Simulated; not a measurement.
# C2H11BO2Si: single points with varied inputs

How do the results and run time of C2H11BO2Si respond when the settings are drawn wide?

Program: an electronic-structure code, Gaussian basis. Level of theory: the settings change from run to run. These are calculated values, not measurements.

## Step 1: The geometry

An earlier PBE0-D4 in a triple-zeta def2 set relaxation fixed the geometry.

17 atoms, charge 0, spin multiplicity 1.

Atoms are counted from 1 here; the program's logs count them from 0.

Bond lengths: C1–B2 1.568 Å, C1–H7 1.092 Å, C1–H8 1.094 Å, C1–H9 1.096 Å, B2–C3 1.575 Å, B2–O4 1.368 Å, C3–H10 1.093 Å, C3–H11 1.095 Å, C3–H12 1.097 Å, O4–H13 0.961 Å, O5–Si6 1.654 Å, O5–H14 0.958 Å, Si6–H15 1.491 Å, Si6–H16 1.488 Å, Si6–H17 1.477 Å. Angles: B2–C1–H7 113.0°, B2–C1–H8 111.7°, B2–C1–H9 108.8°, H7–C1–H8 108.8°, H7–C1–H9 108.0°, H8–C1–H9 106.1°, C1–B2–C3 122.2°, C1–B2–O4 116.9°, C3–B2–O4 120.8°, B2–C3–H10 111.4°, B2–C3–H11 114.2°, B2–C3–H12 109.3°, H10–C3–H11 108.3°, H10–C3–H12 106.1°, H11–C3–H12 107.2°, B2–O4–H13 112.7°, Si6–O5–H14 117.2°, O5–Si6–H15 110.0° and more.

## Step 2: r2SCAN50/def2-mTZVP

Set apart from the defaults: atoms shaken by 0.03 Å.

Contents of in.yaml:

```yaml
crystal:
  periodic: [false, false, false]
  atoms:
    - {symbol: C, position_ang: [0.623875, -1.842448, 0.018960]}
    - {symbol: B, position_ang: [0.306762, -0.683701, -0.882521]}
    - {symbol: C, position_ang: [1.439040, 0.304694, -1.537273]}
    - {symbol: O, position_ang: [-1.008750, -0.369751, -1.157779]}
    - {symbol: O, position_ang: [0.018344, 1.106945, 1.459295]}
    - {symbol: Si, position_ang: [-1.692350, 1.033273, 1.690455]}
    - {symbol: H, position_ang: [-0.234342, -2.500204, 0.139487]}
    - {symbol: H, position_ang: [1.418896, -2.473584, -0.447494]}
    - {symbol: H, position_ang: [1.060216, -1.493245, 0.887497]}
    - {symbol: H, position_ang: [2.242041, 0.431810, -0.807287]}
    - {symbol: H, position_ang: [1.084084, 1.280618, -1.859222]}
    - {symbol: H, position_ang: [1.922386, -0.209526, -2.383044]}
    - {symbol: H, position_ang: [-1.154182, 0.355609, -1.743555]}
    - {symbol: H, position_ang: [0.360914, 1.943809, 1.475718]}
    - {symbol: H, position_ang: [-1.969219, 1.720662, 2.918587]}
    - {symbol: H, position_ang: [-2.454938, 1.667941, 0.593826]}
    - {symbol: H, position_ang: [-1.976637, -0.452431, 1.771807]}
basis:
  gaussian: {orbitals: def2-mTZVP}
hamiltonian: {xc: {name: r2SCAN50}}
output: {forces: true}
```

Launch:

```bash
> dft run in.yaml --threads 4 --pin off --events-out ev --progress --plain --max-ram 11315MiB
```

Log, cut to the lines that bear on the results:

```text
Functional definition: r2SCAN50
  name "r2SCAN50"
  cite "Bursch, Neugebauer, Ehlert & Grimme, J. Chem. Phys. 156, 134105 (2022) doi:10.1063/5.0086040"
  cite "Furness, Kaplan, Ning, Perdew & Sun, J. Phys. Chem. Lett. 11, 8208 (2020) doi:10.1021/acs.jpclett.0c02405"
  cite "Furness, Kaplan, Ning, Perdew & Sun, J. Phys. Chem. Lett. 11, 9248 (2020) doi:10.1021/acs.jpclett.0c03077"
  parent r2scan
[...]
1529 factors; integrals over basis functions are off by at most 1.0e-3 eV
[...]
mean field -14899.76643119 eV, -547.5563169217 hartree, gradient 4.4e-5 eV, S^2 0.000000; 0 other end points of the search recorded, 0 dependent functions left out
[...]
reference -14899.76644059 eV, -547.5563172671 hartree; 29, 29 occupied and 131, 131 virtual orbitals, 1529 factors
Total energy: -14899.76644059 eV, -547.5563172671 hartree
Atom 0 at     0.623875    -1.842448     0.018960 Å, force     0.212891    -2.567953    -2.079021 eV/Å
Atom 1 at     0.306762    -0.683701    -0.882521 Å, force    -0.310366     3.201476    -1.782922 eV/Å
Atom 2 at     1.439040     0.304694    -1.537273 Å, force    -0.146412    -1.486907     0.568612 eV/Å
Atom 3 at    -1.008750    -0.369751    -1.157779 Å, force     0.398453    -1.057104     0.576330 eV/Å
Atom 4 at     0.018344     1.106945     1.459295 Å, force    -3.281589    -2.893425     0.041064 eV/Å
Atom 5 at    -1.692350     1.033273     1.690455 Å, force     2.210719    -1.309213    -0.954714 eV/Å
Atom 6 at    -0.234342    -2.500204     0.139487 Å, force     0.176296     0.225841     0.570561 eV/Å
Atom 7 at     1.418896    -2.473584    -0.447494 Å, force    -0.585200     0.520714     0.295935 eV/Å
Atom 8 at     1.060216    -1.493245     0.887497 Å, force     0.451536     0.508701     2.043125 eV/Å
Atom 9 at     2.242041     0.431810    -0.807287 Å, force    -0.175149     0.192529    -0.170638 eV/Å
Atom 10 at     1.084084     1.280618    -1.859222 Å, force     0.005845    -0.182578     0.022330 eV/Å
Atom 11 at     1.922386    -0.209526    -2.383044 Å, force    -0.279960     0.344200     0.197446 eV/Å
Atom 12 at    -1.154182     0.355609    -1.743555 Å, force     0.237759     0.343234    -0.201356 eV/Å
Atom 13 at     0.360914     1.943809     1.475718 Å, force     1.277646     2.907993     0.066194 eV/Å
Atom 14 at    -1.969219     1.720662     2.918587 Å, force    -0.321483     0.352627     0.704875 eV/Å
Atom 15 at    -2.454938     1.667941     0.593826 Å, force     0.105369    -0.026266     0.077748 eV/Å
Atom 16 at    -1.976637    -0.452431     1.771807 Å, force     0.023647     0.926131     0.024431 eV/Å
Dipole moment:    -0.016837     0.405725    -0.059502 e Å
```

It took 4.1 s on 4 threads of Arm Neoverse V2, shared host; peak memory 0.45 GiB.

Largest force 4.375 eV/Å, dipole 1.97 D.

## Step 3: PBE-QIDH/cc-pVDZ

Options: atoms shaken by 0.08 Å.

Contents of in.yaml:

```yaml
crystal:
  periodic: [false, false, false]
  atoms:
    - {symbol: C, position_ang: [0.669367, -1.967236, 0.042240]}
    - {symbol: B, position_ang: [0.467999, -0.671783, -0.970890]}
    - {symbol: C, position_ang: [1.365807, 0.161576, -1.531418]}
    - {symbol: O, position_ang: [-0.917696, -0.533594, -1.321980]}
    - {symbol: O, position_ang: [0.038365, 1.050248, 1.479846]}
    - {symbol: Si, position_ang: [-1.742368, 1.019387, 1.510049]}
    - {symbol: H, position_ang: [-0.322001, -2.508186, 0.212184]}
    - {symbol: H, position_ang: [1.489621, -2.395438, -0.368297]}
    - {symbol: H, position_ang: [0.996711, -1.516344, 0.893157]}
    - {symbol: H, position_ang: [2.222961, 0.612707, -0.817041]}
    - {symbol: H, position_ang: [1.096571, 1.338090, -1.803982]}
    - {symbol: H, position_ang: [1.916208, -0.233451, -2.346739]}
    - {symbol: H, position_ang: [-1.146169, 0.405479, -2.040671]}
    - {symbol: H, position_ang: [0.237962, 2.087984, 1.351987]}
    - {symbol: H, position_ang: [-2.005910, 1.788812, 2.895913]}
    - {symbol: H, position_ang: [-2.396733, 1.713580, 0.532959]}
    - {symbol: H, position_ang: [-2.023957, -0.301777, 1.700993]}
basis:
  gaussian: {orbitals: cc-pVDZ}
hamiltonian: {xc: {name: PBE-QIDH}}
output: {forces: true}
```

Same command.

Log, cut to the lines that bear on the results:

```text
Functional definition: PBE-QIDH
  name "PBE-QIDH"
  cite "Brémond, Sancho-García, Pérez-Jiménez & Adamo, J. Chem. Phys. 141, 031101 (2014) doi:10.1063/1.4890314"
  cite "Perdew, Burke & Ernzerhof, Phys. Rev. Lett. 77, 3865 (1996) doi:10.1103/PhysRevLett.77.3865"
[...]
1309 factors; integrals over basis functions are off by at most 1.6e-3 eV
[...]
mean field -14874.30149968 eV, -546.6204979494 hartree, gradient 2.8e-6 eV, S^2 0.000000; 0 other end points of the search recorded, 0 dependent functions left out
10 core orbitals not correlated: weight in the atoms' cores, before any rotation towards them, 1.000 or more for the frozen orbitals, at most 0.000 for the correlated occupied ones
reference -14874.30151371 eV, -546.6204984652 hartree; 19, 19 occupied and 114, 114 virtual orbitals, 1309 factors
second order -27.55721405 eV of doubles, -0.00000000 eV of singles
[...]
Atom 7 at     1.489621    -2.395438    -0.368297 Å, force     2.611193    -2.809604    -1.303968 eV/Å
Atom 8 at     0.996711    -1.516344     0.893157 Å, force     0.924541     1.380139     3.291589 eV/Å
Atom 9 at     2.222961     0.612707    -0.817041 Å, force    -1.469503    -1.925857    -1.043256 eV/Å
Atom 10 at     1.096571     1.338090    -1.803982 Å, force    -0.341219    -3.269445     0.011187 eV/Å
Atom 11 at     1.916208    -0.233451    -2.346739 Å, force     0.687538    -0.544559    -1.237225 eV/Å
Atom 12 at    -1.146169     0.405479    -2.040671 Å, force     1.525325    -4.590801     3.535310 eV/Å
Atom 13 at     0.237962     2.087984     1.351987 Å, force    -0.387458    -3.771131     0.531375 eV/Å
Atom 14 at    -2.005910     1.788812     2.895913 Å, force    -0.123885    -0.696387    -1.420057 eV/Å
Atom 15 at    -2.396733     1.713580     0.532959 Å, force    -1.247291     1.275740    -2.283659 eV/Å
Atom 16 at    -2.023957    -0.301777     1.700993 Å, force    -0.855663    -2.698313     0.108161 eV/Å
Dipole moment:     0.043571     0.585371    -0.368418 e Å
```

Wall time 6 s (4 threads of Arm Neoverse V2, shared host); peak memory 0.51 GiB.

Largest force 14.064 eV/Å, dipole 3.33 D.

## Step 4: r2SCAN50/cc-pVTZ

This run has atoms shaken by 0.03 Å.

Contents of in.yaml:

```yaml
crystal:
  periodic: [false, false, false]
  atoms:
    - {symbol: C, position_ang: [0.592541, -1.825734, -0.032399]}
    - {symbol: B, position_ang: [0.236858, -0.596594, -0.988704]}
    - {symbol: C, position_ang: [1.464312, 0.310523, -1.490831]}
    - {symbol: O, position_ang: [-0.936389, -0.395809, -1.171285]}
    - {symbol: O, position_ang: [0.005420, 1.159282, 1.427989]}
    - {symbol: Si, position_ang: [-1.624105, 1.024396, 1.695479]}
    - {symbol: H, position_ang: [-0.207874, -2.508346, 0.149535]}
    - {symbol: H, position_ang: [1.467485, -2.499881, -0.489136]}
    - {symbol: H, position_ang: [1.002321, -1.559528, 0.916900]}
    - {symbol: H, position_ang: [2.222389, 0.482923, -0.802235]}
    - {symbol: H, position_ang: [1.080911, 1.282108, -1.896887]}
    - {symbol: H, position_ang: [1.912746, -0.250404, -2.400620]}
    - {symbol: H, position_ang: [-1.178243, 0.416838, -1.722607]}
    - {symbol: H, position_ang: [0.379797, 1.967656, 1.524196]}
    - {symbol: H, position_ang: [-1.981765, 1.760089, 3.003767]}
    - {symbol: H, position_ang: [-2.399195, 1.670950, 0.568993]}
    - {symbol: H, position_ang: [-2.029785, -0.418028, 1.812255]}
basis:
  gaussian: {orbitals: cc-pVTZ}
hamiltonian: {xc: {name: r2SCAN50}}
```

Launched as before.

Log, cut to the lines that bear on the results:

```text
Functional definition: r2SCAN50
  name "r2SCAN50"
  cite "Bursch, Neugebauer, Ehlert & Grimme, J. Chem. Phys. 156, 134105 (2022) doi:10.1063/5.0086040"
  cite "Furness, Kaplan, Ning, Perdew & Sun, J. Phys. Chem. Lett. 11, 8208 (2020) doi:10.1021/acs.jpclett.0c02405"
  cite "Furness, Kaplan, Ning, Perdew & Sun, J. Phys. Chem. Lett. 11, 9248 (2020) doi:10.1021/acs.jpclett.0c03077"
  parent r2scan
[...]
1978 factors; their error is unknown
[...]
mean field -14899.81497531 eV, -547.5581008855 hartree, gradient 2.9e-5 eV, S^2 0.000000; 0 other end points of the search recorded, 0 dependent functions left out
reference -14899.81498449 eV, -547.5581012228 hartree; 29, 29 occupied and 309, 309 virtual orbitals, 1978 factors
Total energy: -14899.81498449 eV, -547.5581012228 hartree
```

It took 6 s on 4 threads of Arm Neoverse V2, shared host; peak memory 0.9 GiB.

## Step 5: B2PLYP/cc-pVTZ-DK

Set apart from the defaults: relativity set to scalar.

Contents of in.yaml:

```yaml
crystal:
  periodic: [false, false, false]
  atoms:
    - {symbol: C, position_ang: [0.637545, -1.869573, -0.031022]}
    - {symbol: B, position_ang: [0.310505, -0.621990, -0.922465]}
    - {symbol: C, position_ang: [1.438225, 0.293614, -1.531936]}
    - {symbol: O, position_ang: [-1.009101, -0.386041, -1.196886]}
    - {symbol: O, position_ang: [-0.020165, 1.126012, 1.423453]}
    - {symbol: Si, position_ang: [-1.651631, 1.038449, 1.683028]}
    - {symbol: H, position_ang: [-0.230709, -2.506542, 0.147437]}
    - {symbol: H, position_ang: [1.438734, -2.477384, -0.462759]}
    - {symbol: H, position_ang: [1.008836, -1.522252, 0.939573]}
    - {symbol: H, position_ang: [2.238864, 0.474783, -0.810147]}
    - {symbol: H, position_ang: [1.081236, 1.261387, -1.898288]}
    - {symbol: H, position_ang: [1.905075, -0.221998, -2.380148]}
    - {symbol: H, position_ang: [-1.140969, 0.396699, -1.737817]}
    - {symbol: H, position_ang: [0.389705, 1.988468, 1.496330]}
    - {symbol: H, position_ang: [-2.003715, 1.733410, 2.953731]}
    - {symbol: H, position_ang: [-2.420830, 1.688539, 0.587879]}
    - {symbol: H, position_ang: [-1.990703, -0.395981, 1.780334]}
basis:
  gaussian: {orbitals: cc-pVTZ-DK}
hamiltonian: {xc: {name: B2PLYP}, pseudopotentials: {relativity: scalar}}
output: {forces: true}
```

Launched as before.

Log, cut to the lines that bear on the results:

```text
Functional definition: B2PLYP
  name "B2PLYP"
  cite "Grimme, J. Chem. Phys. 124, 034108 (2006) doi:10.1063/1.2148954"
  cite "Becke, Phys. Rev. A 38, 3098 (1988) doi:10.1103/PhysRevA.38.3098"
  cite "Lee, Yang & Parr, Phys. Rev. B 37, 785 (1988) doi:10.1103/PhysRevB.37.785"
[...]
1922 factors; integrals over basis functions are off by at most 1.2e-3 eV
[...]
mean field -14909.28081298 eV, -547.9059640036 hartree, gradient 2.9e-6 eV, S^2 0.000000; 0 other end points of the search recorded, 0 dependent functions left out
10 core orbitals not correlated: weight in the atoms' cores, before any rotation towards them, 1.000 or more for the frozen orbitals, at most 0.000 for the correlated occupied ones
reference -14909.28102190 eV, -547.9059716812 hartree; 19, 19 occupied and 309, 309 virtual orbitals, 1922 factors
second order -35.51572748 eV of doubles, -0.00000000 eV of singles
[...]
Atom 7 at     1.438734    -2.477384    -0.462759 Å, force    -0.078544     0.045635     0.037841 eV/Å
Atom 8 at     1.008836    -1.522252     0.939573 Å, force    -0.036071    -0.041715    -0.087839 eV/Å
Atom 9 at     2.238864     0.474783    -0.810147 Å, force    -0.072156    -0.005993    -0.070595 eV/Å
Atom 10 at     1.081236     1.261387    -1.898288 Å, force     0.035783    -0.089016     0.034160 eV/Å
Atom 11 at     1.905075    -0.221998    -2.380148 Å, force    -0.039949     0.051652     0.070831 eV/Å
Atom 12 at    -1.140969     0.396699    -1.737817 Å, force    -0.004022     0.010339    -0.014176 eV/Å
Atom 13 at     0.389705     1.988468     1.496330 Å, force     0.016197     0.013452     0.005773 eV/Å
Atom 14 at    -2.003715     1.733410     2.953731 Å, force     0.019864    -0.058298    -0.100906 eV/Å
Atom 15 at    -2.420830     1.688539     0.587879 Å, force     0.054547    -0.058934     0.091295 eV/Å
Atom 16 at    -1.990703    -0.395981     1.780334 Å, force     0.033225     0.125826    -0.009521 eV/Å
Dipole moment:     0.108645     0.467975    -0.071847 e Å
```

Run time: 24 s. Hardware: 4 threads of Arm Neoverse V2, shared host; peak memory 1.3 GiB.

Largest force 0.479 eV/Å, dipole 2.33 D.

## Step 6: wB97/def2-TZVP

This run has atoms shaken by 0.03 Å, a grid of angular degree 11, the search for lower states set to light.

Contents of in.yaml:

```yaml
crystal:
  periodic: [false, false, false]
  atoms:
    - {symbol: C, position_ang: [0.679392, -1.851698, -0.017919]}
    - {symbol: B, position_ang: [0.321362, -0.685343, -0.900483]}
    - {symbol: C, position_ang: [1.403704, 0.289063, -1.549666]}
    - {symbol: O, position_ang: [-1.008450, -0.408783, -1.226851]}
    - {symbol: O, position_ang: [0.014698, 1.107109, 1.475647]}
    - {symbol: Si, position_ang: [-1.714572, 1.048281, 1.662171]}
    - {symbol: H, position_ang: [-0.248409, -2.470572, 0.107503]}
    - {symbol: H, position_ang: [1.492949, -2.397836, -0.496497]}
    - {symbol: H, position_ang: [1.027051, -1.554003, 0.954054]}
    - {symbol: H, position_ang: [2.244816, 0.498250, -0.823479]}
    - {symbol: H, position_ang: [1.061710, 1.212228, -1.948117]}
    - {symbol: H, position_ang: [1.909182, -0.232140, -2.309200]}
    - {symbol: H, position_ang: [-1.160448, 0.432486, -1.735383]}
    - {symbol: H, position_ang: [0.395080, 1.988023, 1.413499]}
    - {symbol: H, position_ang: [-1.941289, 1.722184, 2.954945]}
    - {symbol: H, position_ang: [-2.421869, 1.694706, 0.548132]}
    - {symbol: H, position_ang: [-1.961762, -0.426276, 1.751368]}
basis:
  gaussian: {orbitals: def2-TZVP, final_grid: {core_spheres: 5, valence_spheres: 4, degree: 11}}
hamiltonian: {xc: {name: wB97}}
scf: {lower_state_search: light}
output: {forces: true}
```

The command is unchanged.

Log, cut to the lines that bear on the results:

```text
Functional definition: wB97
  name "wB97"
  cite "Chai & Head-Gordon, J. Chem. Phys. 128, 084106 (2008) doi:10.1063/1.2834918"
  cite "Becke, J. Chem. Phys. 107, 8554 (1997) doi:10.1063/1.475007"
[...]
  # The coefficients of nought are those of the uniform gas.
[...]
      + integral(e_c_pw_opposite_spin*poly(b97_u_opposite, 1, cos1, cos2, cos3, cos4))
1567 factors; their error is unknown
593 factors; integrals over basis functions are off by at most 1.9e-5 eV
[...]
mean field -14905.62014361 eV, -547.7714368855 hartree, gradient 1.1e-5 eV, S^2 0.000000; 0 other end points of the search recorded, 0 dependent functions left out
[...]
reference -14905.62013272 eV, -547.7714364851 hartree; 29, 29 occupied and 229, 229 virtual orbitals, 1567 factors
Total energy: -14905.62013272 eV, -547.7714364851 hartree
[...]
Atom 7 at     1.492949    -2.397836    -0.496497 Å, force    -0.043813    -0.396493     0.109139 eV/Å
Atom 8 at     1.027051    -1.554003     0.954054 Å, force     0.180312     0.355929     0.534746 eV/Å
Atom 9 at     2.244816     0.498250    -0.823479 Å, force    -0.925143    -0.034220    -0.545688 eV/Å
Atom 10 at     1.061710     1.212228    -1.948117 Å, force    -0.490137     0.964741    -0.386326 eV/Å
Atom 11 at     1.909182    -0.232140    -2.309200 Å, force     0.712465    -0.825940    -1.505235 eV/Å
Atom 12 at    -1.160448     0.432486    -1.735383 Å, force     0.575781    -1.451139     0.696098 eV/Å
Atom 13 at     0.395080     1.988023     1.413499 Å, force    -0.044719    -0.080274     0.083646 eV/Å
Atom 14 at    -1.941289     1.722184     2.954945 Å, force    -0.413161     0.088678     0.030413 eV/Å
Atom 15 at    -2.421869     1.694706     0.548132 Å, force    -0.133827     0.119490    -0.067356 eV/Å
Atom 16 at    -1.961762    -0.426276     1.751368 Å, force    -0.185317     0.483479    -0.059349 eV/Å
Dipole moment:    -0.016316     0.477217    -0.080337 e Å
```

Run time: 2.5 s. Hardware: 4 threads of Arm Neoverse V2, shared host; peak memory 0.56 GiB.

Largest force 3.207 eV/Å, dipole 2.33 D.

## Step 7: PBE-QIDH/pcseg-2

Options: multiplicity 3, high accuracy.

Contents of in.yaml:

```yaml
crystal:
  periodic: [false, false, false]
  atoms:
    - {symbol: C, position_ang: [0.637545, -1.869573, -0.031022]}
    - {symbol: B, position_ang: [0.310505, -0.621990, -0.922465]}
    - {symbol: C, position_ang: [1.438225, 0.293614, -1.531936]}
    - {symbol: O, position_ang: [-1.009101, -0.386041, -1.196886]}
    - {symbol: O, position_ang: [-0.020165, 1.126012, 1.423453]}
    - {symbol: Si, position_ang: [-1.651631, 1.038449, 1.683028]}
    - {symbol: H, position_ang: [-0.230709, -2.506542, 0.147437]}
    - {symbol: H, position_ang: [1.438734, -2.477384, -0.462759]}
    - {symbol: H, position_ang: [1.008836, -1.522252, 0.939573]}
    - {symbol: H, position_ang: [2.238864, 0.474783, -0.810147]}
    - {symbol: H, position_ang: [1.081236, 1.261387, -1.898288]}
    - {symbol: H, position_ang: [1.905075, -0.221998, -2.380148]}
    - {symbol: H, position_ang: [-1.140969, 0.396699, -1.737817]}
    - {symbol: H, position_ang: [0.389705, 1.988468, 1.496330]}
    - {symbol: H, position_ang: [-2.003715, 1.733410, 2.953731]}
    - {symbol: H, position_ang: [-2.420830, 1.688539, 0.587879]}
    - {symbol: H, position_ang: [-1.990703, -0.395981, 1.780334]}
basis:
  gaussian: {orbitals: pcseg-2}
magnetization: {spin_polarized: true, initial_magnetization: 2}
hamiltonian: {xc: {name: PBE-QIDH}}
accuracy: high
output: {forces: true}
```

Launched as before.

Log, cut to the lines that bear on the results:

```text
Functional definition: PBE-QIDH
  name "PBE-QIDH"
  cite "Brémond, Sancho-García, Pérez-Jiménez & Adamo, J. Chem. Phys. 141, 031101 (2014) doi:10.1063/1.4890314"
  cite "Perdew, Burke & Ernzerhof, Phys. Rev. Lett. 77, 3865 (1996) doi:10.1103/PhysRevLett.77.3865"
[...]
6356 factors; integrals over basis functions are off by at most 3.1e-8 eV
[...]
mean field -14874.62544351 eV, -546.6324026656 hartree, gradient 3.6e-8 eV, S^2 2.010113; 4 other end points of the search recorded, 0 dependent functions left out
10 core orbitals not correlated: weight in the atoms' cores, before any rotation towards them, 1.000 or more for the frozen orbitals, at most 0.000 for the correlated occupied ones
reference -14874.62544540 eV, -546.6324027353 hartree; 20, 18 occupied and 308, 310 virtual orbitals, 6356 factors
second order -31.53565910 eV of doubles, -0.00000000 eV of singles
[...]
Atom 7 at     1.438734    -2.477384    -0.462759 Å, force    -0.149486     0.139861     0.069927 eV/Å
Atom 8 at     1.008836    -1.522252     0.939573 Å, force    -0.047368    -0.106574    -0.169756 eV/Å
Atom 9 at     2.238864     0.474783    -0.810147 Å, force    -0.137333    -0.009837    -0.144971 eV/Å
Atom 10 at     1.081236     1.261387    -1.898288 Å, force     0.091595    -0.189656     0.091079 eV/Å
Atom 11 at     1.905075    -0.221998    -2.380148 Å, force    -0.112927     0.051730     0.164693 eV/Å
Atom 12 at    -1.140969     0.396699    -1.737817 Å, force     0.085822    -0.295649     0.155563 eV/Å
Atom 13 at     0.389705     1.988468     1.496330 Å, force     1.303526     3.297191     0.237017 eV/Å
Atom 14 at    -2.003715     1.733410     2.953731 Å, force     0.234436     0.088811    -0.172974 eV/Å
Atom 15 at    -2.420830     1.688539     0.587879 Å, force     0.289657     0.133532    -0.034512 eV/Å
Atom 16 at    -1.990703    -0.395981     1.780334 Å, force     0.340323     0.250719    -0.130277 eV/Å
Dipole moment:    -0.044328    -0.005007    -0.188099 e Å
```

It took 4.5 min on 4 threads of Arm Neoverse V2, shared host; peak memory 4.8 GiB.

Largest force 3.693 eV/Å, dipole 0.93 D, ⟨S²⟩ 2.010.

[end of part 1 of 2]
